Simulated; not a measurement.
# Hg: a listed cell, distorted in several ways, part 2 of 2

How do energy, forces, pressure and gap of Hg change under random distortions, further strains and shifts, swapped elements, other functionals? Each case is one self-consistent run.

DFT PBEsol, scalar-relativistic, plane waves, PAW. Earlier steps stand in the parts before.

## (7) One element swapped, cell strained: Hg → Mg

File input.yaml:

```yaml
crystal:
  lattice:
    - [-2.200941698, 2.200941698, 1.9165455696]
    - [2.200941698, -2.200941698, 1.9165455696]
    - [2.200941698, 2.200941698, -1.9165455696]
  atoms:
    - { symbol: Mg, position: [0.0, 0.0, 0.0] }
basis:
  ecutwfc: 420
kpoints:
  mp_grid: { grid: [14, 14, 14] }
hamiltonian:
  xc: pbesol
scf:
  occupations: { method: gaussian, width: 0.1 }
output:
  forces: true
  stress: true
  eigenvalues: true
```

Started as:

```
$ dft run input.yaml --threads 1 --pin off --max-ram 1331MiB --backend cpu --events-out ev --progress --plain --runs-dir out
```

Standard output, cut to the lines that bear on the results:

```text
Warning: RAYON_NUM_THREADS=1 ignored (pool sized by the plan → 1); use --threads N
[...]
Pseudopotentials: kind: paw
Pseudopotential: Mg, paw, valence charge 10, recommended cutoff 420 eV (normal), Mg.paw
Functional definition: PBEsol
[...]
Crystal: 1 atoms, lattice volume = 37.136 Å³
Basis set: ecut = 420 eV, 703 PW (Γ), exchange–correlation on 50×50×50 points (8 copies of the dense FFT grid, shifted against one another)
Bands: 9, of which v1, the nominal top of the filled ones, is band 5 counted from 1 (4 counted from 0)
Symmetry: 16 space group operations
Space group: I4/mmm (ITA 139), of the structure as read, at distance tolerance 3.3e-5 Å
k-points: 244 of 2744
[...]
SCF iter   1: F=—  HF=-1911.580054 eV  |F-HF|=—  |Δ(HF+E_count)|=         —  Δρ=1.18e-3  dr2=3.38e-4  ethr=1.77e-3  ⟨swp⟩=5.5  Hψ=15289  notcnv=0
[...]
SCF iter   6: F=-1911.579693 eV  HF=-1911.579693 eV  |F-HF|=1.32e-8  |Δ(HF+E_count)|=   6.41e-9  Δρ=5.85e-6  dr2=1.30e-8  ethr=7.81e-10  ⟨swp⟩=3.0  Hψ=7047  notcnv=0
[...]
SCF converged after 6 iterations
Free energy (F): -1911.579693 eV
[...]
E sigma→0 (E₀):  -1911.578256 eV
Entropy (-TS):   -0.002874 eV (-2.874 meV/atom)
Fermi energy:    2.384826 eV
[...]
--- Forces (eV/Å), atoms counted from 1 ---
  atom   1  Mg     0.00000000     0.00000000     0.00000000
[...]
--- Stress (GPa, compression-positive) ---
       -5.908001       0.000000       0.000000
        0.000000      -5.908001      -0.000000
        0.000000      -0.000000      -6.748812
  P = ⅓ Tr σ = -6.1883 GPa (-61.883 kbar)
--- Band table (eV; the first three rows and the last of 244) ---
  k-point 0: bands = ["-73.9472", "-40.8880", "-40.8880", "-40.8815", "-2.7114", "11.3429", "11.6272", "11.6272", "12.9488"]
[...]
```

Run time: 7.2 s. Hardware: 1 thread of an x86-64 CPU, shared host; peak memory 0.37 GiB.

## (8) The same system, input altered

Changes to input.yaml since step 7:

```diff
@@ -14,6 +14,7 @@
 scf:
-  occupations: { method: gaussian, width: 0.1 }
+  occupations: { method: fermi_dirac, width: 2.0 }
+  max_iter: 80
 output:
   forces: true
+  eigenvalues: true
   stress: true
-  eigenvalues: true
```

Started as:

```
$ dft run input.yaml --threads 1 --pin off --max-ram 1331MiB --backend cpu --events-out ev --progress --plain --runs-dir out
```

Standard output, cut to the lines that bear on the results:

```text
Warning: RAYON_NUM_THREADS=1 ignored (pool sized by the plan → 1); use --threads N
band count auto-derived: 22 (N_el = 10.0; filled up to band 5; 9 by the electrons, moments and atoms)
[...]
Pseudopotentials: kind: paw
Pseudopotential: Mg, paw, valence charge 10, recommended cutoff 420 eV (normal), Mg.paw
Functional definition: PBEsol
[...]
Crystal: 1 atoms, lattice volume = 37.136 Å³
Basis set: ecut = 420 eV, 703 PW (Γ), exchange–correlation on 50×50×50 points (8 copies of the dense FFT grid, shifted against one another)
Bands: 22, of which v1, the nominal top of the filled ones, is band 5 counted from 1 (4 counted from 0)
Symmetry: 16 space group operations
Space group: I4/mmm (ITA 139), of the structure as read, at distance tolerance 3.3e-5 Å
k-points: 244 of 2744
[...]
SCF iter   1: F=—  HF=-1915.170637 eV  |F-HF|=—  |Δ(HF+E_count)|=         —  Δρ=1.04e-3  dr2=3.56e-4  ethr=1.77e-3  ⟨swp⟩=5.3  Hψ=24777  notcnv=0
[...]
SCF iter   6: F=-1915.170543 eV  HF=-1915.170543 eV  |F-HF|=3.01e-10  |Δ(HF+E_count)|=   1.09e-9  Δρ=2.72e-6  dr2=3.40e-9  ethr=5.37e-10  ⟨swp⟩=4.9  Hψ=19646  notcnv=0
[...]
SCF converged after 6 iterations
Free energy (F): -1915.170543 eV
[...]
E sigma→0 (E₀):  -1911.866515 eV
Entropy (-TS):   -6.608055 eV (-6608.055 meV/atom)
Fermi energy:    1.571265 eV
[...]
--- Forces (eV/Å), atoms counted from 1 ---
  atom   1  Mg     0.00000000     0.00000000    -0.00000000
[...]
--- Stress (GPa, compression-positive) ---
        1.842445      -0.000000       0.000000
       -0.000000       1.842445       0.000000
       -0.000000       0.000000       1.924615
  P = ⅓ Tr σ = 1.8698 GPa (18.698 kbar)
--- Band table (eV; the first three rows and the last of 244) ---
  k-point 0: bands = ["-73.9174", "-40.8546", "-40.8546", "-40.8534", "-2.7106", "11.3419", "11.6302", "11.6302", "12.9491", "12.9701", "13.4335", "13.4335", "15.2736", "15.2736", "15.4450", "16.2921", "18.0245", "25.2246", "27.8043", "27.8043", "28.5746", "35.8819"]
[...]
```

Run time: 12 s. Hardware: 1 thread of an x86-64 CPU, shared host; peak memory 0.43 GiB.

## (9) Can this result be trusted?

This run ends as converged. That alone doesn't make the input a sound one.

In the input, scf.occupations.method is fermi_dirac; scf.occupations.width is 2.0. The width is far wider than usual, so occupations near the Fermi level are blurred and the entropy term grows. A Fermi-Dirac width of 2 eV is an electron temperature of 23200 K.

To undo it: set scf.occupations.method to gaussian and scf.occupations.width to 0.1.

| run | ending | energy change | pressure (GPa) | gap (eV) | force (eV/Å) | cycles | time |
| --- | --- | --- | --- | --- | --- | --- | --- |
| step 7 | converged | 0 | -6.2 | 0.00 | 0.00 | 6 | 7.2 s |
| altered | converged | -288.3 meV/atom (σ→0) | 1.9 | 0.00 | 0.00 | 6 | 12 s |

Changing the smearing moves the energy by -288.3 meV/atom (σ→0 values), and the pressure goes from -6.2 to 1.9 GPa. Cost: 12 s against 7.2 s.

## (10) A random distortion, cell strained

Against the listed cell: strain xx, yy, zz, yz, xz, xy = -1.2, +2.0, +3.4, +0.6, -3.0, +1.2 %.

File input.yaml:

```yaml
crystal:
  lattice:
    - [-2.0752076953, 2.099012782, 1.9389778291]
    - [1.9670722153, -2.0757276086, 1.7880556697]
    - [2.1238455278, 2.1243654411, -1.9122373697]
  atoms:
    - { symbol: Hg, position: [0.0, 0.0, 0.0] }
basis:
  ecutwfc: 420
kpoints:
  mp_grid: { grid: [14, 14, 12] }
hamiltonian:
  xc: pbesol
scf:
  occupations: { method: gaussian, width: 0.1 }
output:
  forces: true
  stress: true
  eigenvalues: true
```

Started as:

```
$ dft run input.yaml --threads 1 --pin off --max-ram 1331MiB --backend cpu --events-out ev --progress --plain --runs-dir out
```

Standard output, cut to the lines that bear on the results:

```text
Warning: RAYON_NUM_THREADS=1 ignored (pool sized by the plan → 1); use --threads N
[...]
Pseudopotentials: kind: paw
Pseudopotential: Hg, paw, valence charge 20, recommended cutoff 420 eV (normal), Hg.paw
Functional definition: PBEsol
[...]
Crystal: 1 atoms, lattice volume = 32.163 Å³
Basis set: ecut = 420 eV, 627 PW (Γ), exchange–correlation on 48×48×48 points (8 copies of the dense FFT grid, shifted against one another)
Bands: 14, of which v1, the nominal top of the filled ones, is band 10 counted from 1 (9 counted from 0)
Symmetry: 2 space group operations
Space group: P-1 (ITA 2), of the structure as read, at distance tolerance 3.2e-5 Å
k-points: 1180 of 2352
[...]
SCF iter   1: F=—  HF=-13667.868917 eV  |F-HF|=—  |Δ(HF+E_count)|=         —  Δρ=2.04e-3  dr2=1.20e-3  ethr=1.77e-3  ⟨swp⟩=5.6  Hψ=85448  notcnv=0
[...]
SCF iter   6: F=-13667.868893 eV  HF=-13667.868893 eV  |F-HF|=7.64e-11  |Δ(HF+E_count)|=   1.06e-8  Δρ=3.33e-6  dr2=3.70e-9  ethr=5.00e-10  ⟨swp⟩=4.2  Hψ=54686  notcnv=0
[...]
SCF converged after 6 iterations
Free energy (F): -13667.868893 eV
[...]
E sigma→0 (E₀):  -13667.868450 eV
Entropy (-TS):   -0.000885 eV (-0.885 meV/atom)
Fermi energy:    9.355501 eV
[...]
--- Forces (eV/Å), atoms counted from 1 ---
  atom   1  Hg     0.00000000     0.00000000     0.00000000
[...]
--- Stress (GPa, compression-positive) ---
       -3.067435      -0.006662       0.094419
       -0.006662      -3.128613      -0.057052
        0.094419      -0.057052      -3.082262
  P = ⅓ Tr σ = -3.0928 GPa (-30.928 kbar)
--- Band table (eV; the first three rows and the last of 1180) ---
  k-point 0: bands = ["-104.8032", "-53.1902", "-53.1896", "-53.1889", "2.4716", "2.9768", "3.1945", "3.2469", "3.4966", "3.6912", "20.6380", "21.4435", "22.1698", "23.0036"]
[...]
```

It took 42 s on 1 thread of an x86-64 CPU, shared host; peak memory 0.71 GiB.

## (11) Another functional, on a distorted cell: PBE

Against the listed cell: strain xx, yy, zz, yz, xz, xy = -1.7, -1.7, +7.3, +0.0, +0.0, +0.0 %.

File input.yaml:

```yaml
crystal:
  lattice:
    - [-2.034924124, 2.034924124, 1.9341832856]
    - [2.034924124, -2.034924124, 1.9341832856]
    - [2.034924124, 2.034924124, -1.9341832856]
  atoms:
    - { symbol: Hg, position: [0.0, 0.0, 0.0] }
basis:
  ecutwfc: 420
kpoints:
  mp_grid: { grid: [16, 16, 16] }
hamiltonian:
  xc: pbe
scf:
  occupations: { method: gaussian, width: 0.1 }
output:
  forces: true
  stress: true
  eigenvalues: true
  populations: true
```

Started as:

```
$ dft run input.yaml --threads 1 --pin off --max-ram 1331MiB --backend cpu --events-out ev --progress --plain --runs-dir out
```

Standard output, cut to the lines that bear on the results:

```text
Warning: RAYON_NUM_THREADS=1 ignored (pool sized by the plan → 1); use --threads N
[...]
Pseudopotentials: kind: paw
Pseudopotential: Hg, paw, valence charge 20, recommended cutoff 420 eV (normal), Hg.paw
Functional definition: PBE
[...]
Crystal: 1 atoms, lattice volume = 32.037 Å³
Basis set: ecut = 420 eV, 635 PW (Γ), exchange–correlation on 48×48×48 points (8 copies of the dense FFT grid, shifted against one another)
Bands: 14, of which v1, the nominal top of the filled ones, is band 10 counted from 1 (9 counted from 0)
Symmetry: 16 space group operations
Space group: I4/mmm (ITA 139), of the structure as read, at distance tolerance 3.2e-5 Å
k-points: 349 of 4096
[...]
SCF iter   1: F=—  HF=-13813.448806 eV  |F-HF|=—  |Δ(HF+E_count)|=         —  Δρ=1.06e-3  dr2=4.88e-4  ethr=1.77e-3  ⟨swp⟩=5.6  Hψ=25330  notcnv=0
[...]
SCF iter   6: F=-13813.449184 eV  HF=-13813.449184 eV  |F-HF|=2.69e-9  |Δ(HF+E_count)|=   3.04e-8  Δρ=3.70e-6  dr2=3.02e-9  ethr=2.78e-10  ⟨swp⟩=2.1  Hψ=16754  notcnv=0
[...]
SCF converged after 6 iterations
Free energy (F): -13813.449184 eV
[...]
E sigma→0 (E₀):  -13813.448772 eV
Entropy (-TS):   -0.000823 eV (-0.823 meV/atom)
Fermi energy:    9.700817 eV
[...]
--- Forces (eV/Å), atoms counted from 1 ---
  atom   1  Hg     0.00000000     0.00000000    -0.00000000
[...]
--- Stress (GPa, compression-positive) ---
       -0.555397       0.000000       0.000000
        0.000000      -0.555397       0.000000
        0.000000       0.000000      -0.490185
  P = ⅓ Tr σ = -0.5337 GPa (-5.337 kbar)
--- Band table (eV; the first three rows and the last of 349) ---
  k-point 0: bands = ["-104.5343", "-52.9789", "-52.9785", "-52.9785", "2.7495", "3.2721", "3.3523", "3.3523", "3.7568", "3.8427", "21.8885", "21.8885", "22.5089", "23.3412"]
[...]
--- Löwdin populations: 1 site ---
  site symbol       q [e]
     0     Hg     19.8841
  spilling = 0.005797 (of n_electrons = 20.000000)
```

It took 16 s on 1 thread of an x86-64 CPU, shared host; peak memory 0.41 GiB.

Site by site:

```
atom  Löwdin electrons
 Hg1             19.88
```

## (12) Summary of results

The summary covers parts 1 to 2.

| step | case | energy (meV/atom) | pressure (GPa) | largest force (eV/Å) | gap on the mesh (eV) |
| --- | --- | --- | --- | --- | --- |
| 2 | a change within a subgroup | +0.0 | -3.2 | 0.00 | 0.00 |
| 4 | a distortion that keeps the symmetry | +116.8* | -2.8 | 0.00 | 0.00 |
| 5 | a change within a subgroup | +52.7 | -3.2 | 0.00 | 0.00 |
| 7 | one element swapped, cell strained: Hg → Mg | n/a | -6.2 | 0.00 | 0.00 |
| 10 | a random distortion, cell strained | +75.4* | -3.1 | 0.00 | 0.00 |
| 11 | another functional, on a distorted cell: PBE | n/a | -0.5 | 0.00 | 0.00 |

Energies are counted from step 2, with the smearing taken to zero; a star marks another k mesh, which can shift energies by itself, so starred rows don't rank against the others. Other atoms or functionals have another zero of energy (n/a). A gap of 0.00 means none on the mesh at this level.

With one atom in the cell, moving it shifts the whole crystal, so no force arises from that. The distorted cells of the listed formula and level show no gap on the mesh. Spin-orbit coupling is left out for Hg.
